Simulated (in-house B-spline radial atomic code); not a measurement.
# O: ionisation energy by several methods

Wanted: one ionisation energy, O to configuration [He] 2s2 2p3, up the ladder of functionals.

The numbers are computed with in-house B-spline radial atomic code version 1 (Dirac-Coulomb, several functionals; spherical all-electron atom at the radial basis limit), except any that are marked as measured or tabulated.

### 1 Starting point

```
element       : oxygen (Z = 8)
charge        : 0
electrons     : 8
configuration : [He] 2s2 2p4
nucleus       : Fermi, rms radius 2.699 fm
```

Outer shells as boxes (Hund's rule):

[He] 2s2 2p4
```
[He] core
2s [↑↓]
2p [↑↓][↑ ][↑ ]
```

The boxes only draw the filling; these runs are spin-restricted and spherical.

### 2 PBEsol, a GGA

Settings of the run:

```ini
Z = 8
electrons = 8.0
configuration = [He] 2s2 2p4
hamiltonian = dirac
method = pbesol
spin_polarised = False
nucleus = fermi
rms_radius = 2.6991
mass_number = 16
atomic_mass = 15.99491461926
speed_of_light = 137.035999084
```

### 3 PW91, a GGA

Changes to the settings of step 2:

```diff
@@ -4,3 +4,3 @@
 hamiltonian = dirac
-method = pbesol
+method = pw91,pw91
 spin_polarised = False
```

### 4 BLYP, a GGA

Changes to the settings of step 3:

```diff
@@ -4,3 +4,3 @@
 hamiltonian = dirac
-method = pw91,pw91
+method = b88,lyp
 spin_polarised = False
```

Before running: The tabulated ionisation energy is 13.6181 ± 7e-06 eV (measured; NIST Atomic Spectra Database). What does each method give, and which comes nearest?

**Answer**, as computed:

| method | rung | total energy (hartree) | ΔSCF (eV) | with Breit, QED, recoil (eV) | −ε highest (eV) | corrected ΔSCF less tabulated (eV) |
| --- | --- | --- | --- | --- | --- | --- |
| PBEsol | GGA | -74.7488 | 16.360 | 16.359 | 8.962 (2p3/2) | +2.740 |
| PW91 | GGA | -75.0550 | 16.523 | 16.522 | 9.098 (2p3/2) | +2.904 |
| BLYP | GGA | -75.0805 | 16.428 | 16.427 | 9.011 (2p3/2) | +2.809 |

Tables give 13.6181 ± 7e-06 eV (measured; NIST Atomic Spectra Database) for the ionisation energy. PBEsol misses by +2.740 eV, the least, and PW91 by +2.904 eV (21 %), the most. All methods miss on the same side by much the same amount, which points to something that they share. Open shells are averaged (over orientations, and over spins where the run is restricted), while tables refer to the lowest levels. For the semilocal functionals minus the highest level recovers only 55 % of their own ΔSCF value, a mark of self-interaction.

Members of this set that are not shown: 1 used exact exchange with fractional occupations of an open shell, which is unsound here.

**Sources of the measured values.**

From NIST Atomic Spectra Database: ionisation energy of O 13.6181 eV.

Time and hardware: 3 timed runs behind this took 1 to 1.1 s of wall time each, on one thread (processor not recorded).
